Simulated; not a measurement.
**BN: stress in a strained cell**

Aim: deform BN (equal xy, yz and zx engineering shear strains of -2 %) and compute stress, forces and field gradients with LAPW, PAW and all-electron datasets made for the crystal.

Method: DFT PBEsol, scalar-relativistic.

## (1) The structure to begin with

Symmetry: P6_3/mmc, No. 194, hexagonal system. Conventional cell: a = 2.504 Å, b = 2.504 Å, c = 6.661 Å, α = 90.00°, β = 90.00°, γ = 120.00°. B (site symmetry -6m2) is surrounded by 3 N at 1.45 Å. Around N (site symmetry -6m2) lie 3 B at 1.45 Å.

Structure file:

```cif
data_structure
_symmetry_space_group_name_H-M 'P 1'
_symmetry_Int_Tables_number 1
_cell_length_a 2.5040
_cell_length_b 2.5040
_cell_length_c 6.6612
_cell_angle_alpha 90.000
_cell_angle_beta 90.000
_cell_angle_gamma 120.000
_cell_volume 36.17
loop_
_atom_site_label
_atom_site_type_symbol
_atom_site_fract_x
_atom_site_fract_y
_atom_site_fract_z
_atom_site_occupancy
B1 B 0.33333 0.66667 0.25000 1
B2 B 0.66667 0.33333 0.75000 1
N1 N 0.33333 0.66667 0.75000 1
N2 N 0.66667 0.33333 0.25000 1
```

Atoms are numbered in the order of the input: B1, B2, N3, N4.

## (2) The deformed structure

Space group P6_3/mmc before, P-1 after.

## (3) LAPW, all electrons

Input file input.yaml:

```yaml
crystal:
  lattice:
    - [2.5039917043, -0.025039917, -0.025039917]
    - [-1.2736810565, 2.1810403853, -0.0091652458]
    - [-0.066612, -0.066612, 6.6612]
  atoms:
    - { symbol: B, position: [0.3333333333, 0.6666666667, 0.25] }
    - { symbol: B, position: [0.6666666667, 0.3333333333, 0.75] }
    - { symbol: "N", position: [0.3333333333, 0.6666666667, 0.75] }
    - { symbol: "N", position: [0.6666666667, 0.3333333333, 0.25] }
kpoints:
  mp_grid: { grid: [11, 11, 4] }
  band_path:
    path:
      - [0.0, 0.0, 0.0]
      - [0.0, 0.0, 0.5]
      - [-0.5, 0.5, 0.0]
      - [0.0, 0.0, 0.0]
      - [0.0, -0.5, 0.0]
      - [-0.5, 0.0, 0.5]
      - [0.0, 0.0, 0.0]
      - [-0.5, 0.0, 0.0]
      - [0.0, -0.5, 0.5]
    npoints: 5
scf:
  occupations: { method: fermi_dirac, width: 0.03 }
hamiltonian:
  xc: pbesol
  pseudopotentials: { kind: all_electron, lapw: { basis_error: 0.0005 } }
output:
  forces: true
  stress: true
  eigenvalues: true
```

The run is started by

```
> dft run input.yaml --threads 1 --pin off --max-ram 4096MiB --backend cpu --events-out ev --progress --plain --runs-dir out
```

Log (excerpt; [...] marks lines left out):

```text
LAPW: plane waves up to 12.354 Å⁻¹, error target 5.0e-4 eV per atom; small_component_spin mean_spin; B in spheres of 0.680 Å, 5 of its electrons in bands, Dirac shells []; N in spheres of 0.753 Å, 7 of its electrons in bands, Dirac shells []
[...]
Pseudopotentials: kind: all_electron
Pseudopotential: B, LAPW, valence charge 5, Koelling and Harmon's equation, gaussian nucleus
Pseudopotential: N, LAPW, valence charge 7, Koelling and Harmon's equation, gaussian nucleus
Functional definition: PBEsol
[...]
Crystal: 4 atoms, lattice volume = 36.159 Å³
Basis set: ecut = 581.4964149987348 eV, 1133 PW (Γ), exchange–correlation at level 2
Bands: 16, of which v1, the nominal top of the filled ones, is band 12 counted from 1 (11 counted from 0)
Symmetry: 2 space group operations
Space group: P-1 (ITA 2), of the structure as read, at distance tolerance 3.3e-5 Å
k-points: 243 of 484
[...]
SCF iter   1: F=—  HF=-4323.908134 eV  |F-HF|=—  |Δ(HF+E_count)|=         —  Δρ=1.53e-1  dr2=8.39e0  ethr=3.49e-2  ⟨swp⟩=2.0  Hψ=27829  notcnv=0
[...]
the basis was enlarged: its passes take 137.0 KiB over the memory plan, 1 of 1 planned eigensolver slots
[...]
SCF iter   7: F=-4320.383818 eV  HF=-4320.383818 eV  |F-HF|=2.77e-8  |Δ(HF+E_count)|=   2.57e-7  Δρ=4.67e-6  dr2=3.24e-8  ethr=1.01e-9  ⟨swp⟩=3.0  Hψ=10338  notcnv=0
[...]
NSCF: frozen V_eff on 41 k-points
SCF converged after 7 iterations
Free energy (F): -4320.383818 eV
[...]
E sigma→0 (E₀):  -4320.383818 eV
Fermi energy:    6.953431 eV
[...]
--- Forces (eV/Å), atoms counted from 1 ---
  atom   1  B      0.25772791     0.01239137    -0.00333211
  atom   2  B     -0.25772791    -0.01239137     0.00333211
  atom   3  N      0.26198308     0.01243544    -0.00257273
  atom   4  N     -0.26198308    -0.01243544     0.00257273
[...]
--- Stress (GPa, compression-positive) ---
        0.320398       7.400511       0.020571
        7.400511       0.302578       0.020742
        0.020571       0.020742       0.879235
  P = ⅓ Tr σ = 0.5007 GPa (5.007 kbar)
--- Band table (eV; the first three rows and the last of 243) ---
  k-point 0: bands = ["-368.0092", "-368.0092", "-165.7584", "-165.7584", "-12.9409", "-12.6440", "-1.4619", "0.6873", "3.4569", "3.4943", "3.5524", "3.5873", "9.8552", "14.9572", "16.0140", "16.2125"]
[...]
```

Run time: 84 s. Hardware: 1 thread of Arm Neoverse V2, shared host; peak memory 1.3 GiB.

This run gives: pressure 0.50 GPa; gap 4.07 eV; largest force 0.262 eV/Å.

## (4) PAW on the default files

Input file input.yaml:

```yaml
crystal:
  lattice:
    - [2.5039917043, -0.025039917, -0.025039917]
    - [-1.2736810565, 2.1810403853, -0.0091652458]
    - [-0.066612, -0.066612, 6.6612]
  atoms:
    - { symbol: B, position: [0.3333333333, 0.6666666667, 0.25] }
    - { symbol: B, position: [0.6666666667, 0.3333333333, 0.75] }
    - { symbol: "N", position: [0.3333333333, 0.6666666667, 0.75] }
    - { symbol: "N", position: [0.6666666667, 0.3333333333, 0.25] }
kpoints:
  mp_grid: { grid: [11, 11, 4] }
scf:
  occupations: { method: fermi_dirac, width: 0.03 }
hamiltonian:
  xc: pbesol
  pseudopotentials: { kind: paw }
output:
  forces: true
  stress: true
  eigenvalues: true
  efg: { contact_densities: true }
  write_density: true
  write_potential: true
  elf: true
  volumetric_format: npy
```

The run is started by

```
> dft run input.yaml --threads 1 --pin off --max-ram 4096MiB --backend cpu --events-out ev --progress --plain --runs-dir out
```

Log:

```text
Engine: dft
Pseudopotentials: kind: paw
Pseudopotential: B, paw, valence charge 3, recommended cutoff 420 eV (normal)
Pseudopotential: N, paw, valence charge 5, recommended cutoff 420 eV (normal)
Functional definition: PBEsol
  exchange = pbesol_x
  correlation = pbesol_c
Crystal: 4 atoms, lattice volume = 36.159 Å³
Basis set: ecut = 420 eV, 691 PW (Γ), exchange–correlation on 36×36×90 points (8 copies of the dense FFT grid, shifted against one another)
Bands: 12, of which v1, the nominal top of the filled ones, is band 8 counted from 1 (7 counted from 0)
Symmetry: 2 space group operations
Space group: P-1 (ITA 2), of the structure as read, at distance tolerance 3.3e-5 Å
k-points: 243 of 484
Non-local potential: B, projectors of the file, l = 0: 2, l = 1: 2, l = 2: 1
Non-local potential: N, projectors of the file, l = 0: 2, l = 1: 2, l = 2: 1
PAW form: soft (Blöchl's): semilocal exchange-correlation on the pseudo side does not see the compensation charge
PAW frozen core: B, regenerated for the run's functional, and the local potential with it (the file was generated under x = pbe(κ = 0.804, μ = 0.2195149727645171), c = pbe(β = 0.06672455060314922))
PAW frozen core: N, regenerated for the run's functional, and the local potential with it (the file was generated under x = pbe(κ = 0.804, μ = 0.2195149727645171), c = pbe(β = 0.06672455060314922))
PAW one-centre angular grid: B, 110 points (default); XC on 64 Gauss nodes
PAW one-centre angular grid: N, 110 points (default); XC on 64 Gauss nodes
Initial density: superposition of atomic densities (neutral atoms: chi_scale 0, normalization atom), corrected by the library's trained network
Initial wavefunctions: pseudopotential atomic-orbital guess
Functional: x = pbesol(κ = 0.804, μ = 0.12345679012345678), c = pbesol(β = 0.046)
SCF iter   1: F=—  HF=-1067.543518 eV  |F-HF|=—  |Δ(HF+E_count)|=         —  Δρ=8.62e-3  dr2=2.42e-2  ethr=1.77e-3  ⟨swp⟩=6.6  Hψ=18174  notcnv=0
preconditioner: auto → none  [insulator: Δε(μ)=4.066 eV  Ē_g=15.670 eV  σ=0.030 eV  W_gap=1.00  n_scr=4 (ndim 8)  ℏωp=24.7 eV  f_vac=0.022  D(μ)=0.00/eV (n_scr^D=0)  ε∞_Penn≈3.5]
SCF iter   2: F=—  HF=-1067.537645 eV  |F-HF|=—  |Δ(HF+E_count)|=   5.87e-3  Δρ=3.05e-3  dr2=2.35e-3  ethr=1.51e-4  ⟨swp⟩=2.7  Hψ=7518  notcnv=0
SCF iter   3: F=—  HF=-1067.537096 eV  |F-HF|=—  |Δ(HF+E_count)|=   5.49e-4  Δρ=8.38e-4  dr2=1.62e-4  ethr=1.47e-5  ⟨swp⟩=2.1  Hψ=4956  notcnv=0
SCF iter   4: F=—  HF=-1067.537180 eV  |F-HF|=—  |Δ(HF+E_count)|=   8.34e-5  Δρ=1.37e-4  dr2=3.03e-6  ethr=1.01e-6  ⟨swp⟩=2.8  Hψ=4990  notcnv=0
SCF iter   5: F=—  HF=-1067.537183 eV  |F-HF|=—  |Δ(HF+E_count)|=   3.02e-6  Δρ=1.48e-5  dr2=5.54e-8  ethr=1.89e-8  ⟨swp⟩=2.3  Hψ=4576  notcnv=0
SCF iter   6: F=-1067.537183 eV  HF=-1067.537183 eV  |F-HF|=2.24e-8  |Δ(HF+E_count)|=   6.27e-8  Δρ=4.57e-6  dr2=2.98e-8  ethr=3.46e-10  ⟨swp⟩=6.1  Hψ=17011  notcnv=0
SCF 1 converged in 6 iterations: F = -1067.537183 eV  dr2 = 2.98e-8
SCF converged after 6 iterations
Free energy (F): -1067.537183 eV
Harris-Foulkes:  -1067.537183 eV  (|F-HF|=2.24e-8)
Internal energy: -1067.537183 eV  (E = F + TS)
E sigma→0 (E₀):  -1067.537183 eV
Fermi energy:    6.768981 eV
--- Per-component energies (eV) ---
  E_band       = -39.654525
  E_kinetic    = 365.591683
  E_local      = -693.823496  (includes V_loc(G=0)·N_el)
  E_nonlocal   = 116.011837
  E_hartree    = 222.943525
  E_xc         = -182.454485
  E_vxc        = -227.366291  (∫ρ·V_xc dr)
  E_paw        = -397.862920  (= ΣΔE_a)
  E_vpaw       = -45.955206  (= ΣTr[D̂ρ^β])
  E_aug_tail   = 0.000193  (compensation charges beyond the density's cutoff)
  E_ewald      = -498.029140
  E_core_change = 0.085620  (= ΣΔE_core)
  E_smearing   = -0.000000  (= −TS)
  E_closure    = -0.000000  (closes the sum)
  Σ components = -1067.537183   (vs F -1067.537183, Δ=0.00e0)
--- Forces (eV/Å), atoms counted from 1 ---
  atom   1  B      0.25822322     0.01238031    -0.00312762
  atom   2  B     -0.25822322    -0.01238031     0.00312762
  atom   3  N      0.26241281     0.01242488    -0.00261725
  atom   4  N     -0.26241281    -0.01242488     0.00261725
  max |Σ_I F_I| component: 0.00e0 eV/Å
--- Stress (GPa, compression-positive) ---
        0.361510       7.397043       0.019445
        7.397055       0.342070       0.018357
        0.019449       0.018368       0.860300
  P = ⅓ Tr σ = 0.5213 GPa (5.213 kbar)
--- PAW observables at the nuclei: V_zz in 10²¹ V/m², potentials from the cell's mean, atoms counted from 1 ---
  atom   1  B  V_zz =    +2.792984   η = 0.0583   by run symmetry: allowed
            electrostatic potential = -322.131983 V   contact ρ = 482.117100 e/Å³
  atom   2  B  V_zz =    +2.792984   η = 0.0583   by run symmetry: allowed
            electrostatic potential = -322.131983 V   contact ρ = 482.117100 e/Å³
  atom   3  N  V_zz =    +0.410120   η = 0.4981   by run symmetry: allowed
            electrostatic potential = -511.772879 V   contact ρ = 1401.154303 e/Å³
  atom   4  N  V_zz =    +0.410120   η = 0.4981   by run symmetry: allowed
            electrostatic potential = -511.772879 V   contact ρ = 1401.154303 e/Å³
--- Band table (eV; the first three rows and the last of 243) ---
  k-point 0: bands = ["-13.1262", "-12.8291", "-1.6487", "0.5004", "3.2766", "3.3128", "3.3723", "3.4065", "9.6662", "14.7694", "15.8405", "16.0422"]
  k-point 1: bands = ["-13.0851", "-12.8751", "-1.3877", "0.1090", "3.2817", "3.3074", "3.3772", "3.4014", "10.3717", "13.8578", "15.9031", "16.0212"]
  k-point 2: bands = ["-12.9825", "-12.9825", "-0.7001", "-0.7000", "3.2937", "3.2952", "3.3888", "3.3899", "12.0478", "12.0483", "15.9642", "15.9733"]
  k-point 242: bands = ["-10.2196", "-10.1025", "-3.4336", "-3.3982", "0.0571", "0.1076", "2.7084", "3.7733", "10.0052", "10.6227", "14.2350", "14.9580"]
```

Run time: 6.9 s. Hardware: 1 thread of Arm Neoverse V2, shared host; peak memory 0.38 GiB.

Result: pressure 0.52 GPa; gap on the k mesh 4.17 eV; largest force 0.263 eV/Å; Vzz B1 2.79 (η = 0.06), N3 0.41 (η = 0.50) (10²¹ V/m²).

Density in a lattice plane of the grid's cell (edges 2.50 and 6.66 Å, at 0.333 of the third edge), which holds B and N.

Values in e/Å³, 12 rows by 6 columns:
```
0.10 0.09 0.09 0.10 0.10 0.10
0.48 0.48 0.48 0.47 0.41 0.47
1.01 1.04 1.01 0.86 0.36 0.88
0.50 0.51 0.50 0.48 0.41 0.49
0.10 0.10 0.10 0.10 0.10 0.10
0.03 0.03 0.03 0.04 0.04 0.04
0.10 0.07 0.09 0.15 0.20 0.16
0.49 0.30 0.48 1.14 1.77 1.18
1.00 0.55 1.02 2.87 3.65 2.88
0.48 0.31 0.51 1.19 1.77 1.14
0.10 0.08 0.10 0.16 0.20 0.16
0.03 0.03 0.03 0.04 0.04 0.04
```
Columns run along the first of these edges and rows up along the second, over one cell in 6 and 12 even steps from the bottom left corner. Atoms in the plane (fractional): B at (0.67, 0.75), N at (0.67, 0.25).

ELF in the same plane.

Ten even steps from '0' (0.01) to '9' (0.82):
```
0110000000
3333332233
6666653246
8878851037
9889850028
8888851038
7777653246
4444332233
1111100000
0000000000
1000123321
4212577876
7435899998
8547996589
9548972169
8548996589
7436899998
3223578876
1000123321
0000000000
```
Columns run along the first of these edges and rows up along the second, over one cell in 10 and 20 even steps from the bottom left corner. Atoms in the plane (fractional): B at (0.67, 0.75), N at (0.67, 0.25).

Both are smooth fields of the valence electrons: close to the nuclei they are not physical.

Maxima of ELF outside the ion cores: 0.92 on the B–N line, 0.7 Å from B.

(Part 1 of 2 ends here.)
